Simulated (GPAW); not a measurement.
Input of a GPAW 26.7.0 run:

run.py

```python
from ase import Atoms
from ase.eos import EquationOfState
from ase.io import Trajectory
from ase.units import GPa
from gpaw import GPAW, PW

atoms = Atoms(['Sb', 'Sb', 'S', 'S', 'S', 'S'],
              cell=[[-3.030715, 3.030715, 5.797597],
                    [3.030715, -3.030715, 5.797597],
                    [3.030715, 3.030715, -5.797597]],
              scaled_positions=[[0.0, 0.0, 0.0],
                                [0.75, 0.25, 0.5],
                                [0.649029, 0.125, 0.024029],
                                [0.375, 0.350971, 0.475971],
                                [0.100971, 0.625, 0.975971],
                                [0.875, 0.899029, 0.524029]],
              pbc=True)

traj = Trajectory('eos.traj', 'w')
volumes, energies = [], []
for x in [0.94, 0.96, 0.98, 1.0, 1.02, 1.04, 1.06]:
    a = atoms.copy()
    a.set_cell(atoms.cell * x**(1 / 3), scale_atoms=True)
    calc = GPAW(mode=PW(600),
                xc='LDA',
                kpts={'size': (4, 4, 4), 'gamma': True},
                occupations={'name': 'fermi-dirac', 'width': 0.05},
                nbands=44,
                convergence={'density': 1e-05, 'energy': 1e-05},
                maxiter=150,
                txt=f'eos-{x:.2f}.txt')
    a.calc = calc
    energies.append(a.get_potential_energy(force_consistent=True))
    volumes.append(a.get_volume())
    p = -a.get_stress()[:3].mean() / GPa
    calc.write(f'eos-{x:.2f}.gpw')
    traj.write(a)
    print(f'{x:.2f} {volumes[-1]:10.4f} A^3 {energies[-1]:14.6f} eV {p:9.3f} GPa', flush=True)

v0, e0, B = EquationOfState(volumes, energies, eos='birchmurnaghan').fit()
print(f'V0 = {v0:.4f} A^3, E0 = {e0:.6f} eV, B0 = {B / GPa:.2f} GPa')
```

Potentials or basis: the program's PAW data sets (release 1.2.1) made for this functional, pw.

Command:

```sh
$ OMP_NUM_THREADS=1 python run.py
```

**Question.** Predict the bulk modulus at fixed shape and positions.

**Answer.** 46 GPa (rough).

**Question.** What does it give for the equilibrium volume?

**Answer.** 33.34 Å³/atom (rough: see the caveat).

Energy against volume, from the lowest point:
```
volume (Å³/atom)  energy (meV/atom)
          33.371               0.00
          34.081               2.30
          34.791               8.44
          35.502              18.00
          36.212              30.64
          36.922              45.98
          37.632              63.74
```

Caveat: the k mesh is coarse (spacing up to 0.37 Å⁻¹), so the values aren't converged; the minimum lies near or beyond the end of the volumes run; the cell was scaled at fixed shape and fractional positions, which overstates the stiffness of a crystal with free parameters, most of all of layers and chains. The run has no spin-orbit coupling, so splittings on Sb are missing.

Timing: the LDA equation of state behind this (6 atoms in its input) needed 14 min (wall time) on one thread of Arm Neoverse V1. The host was shared with other jobs.
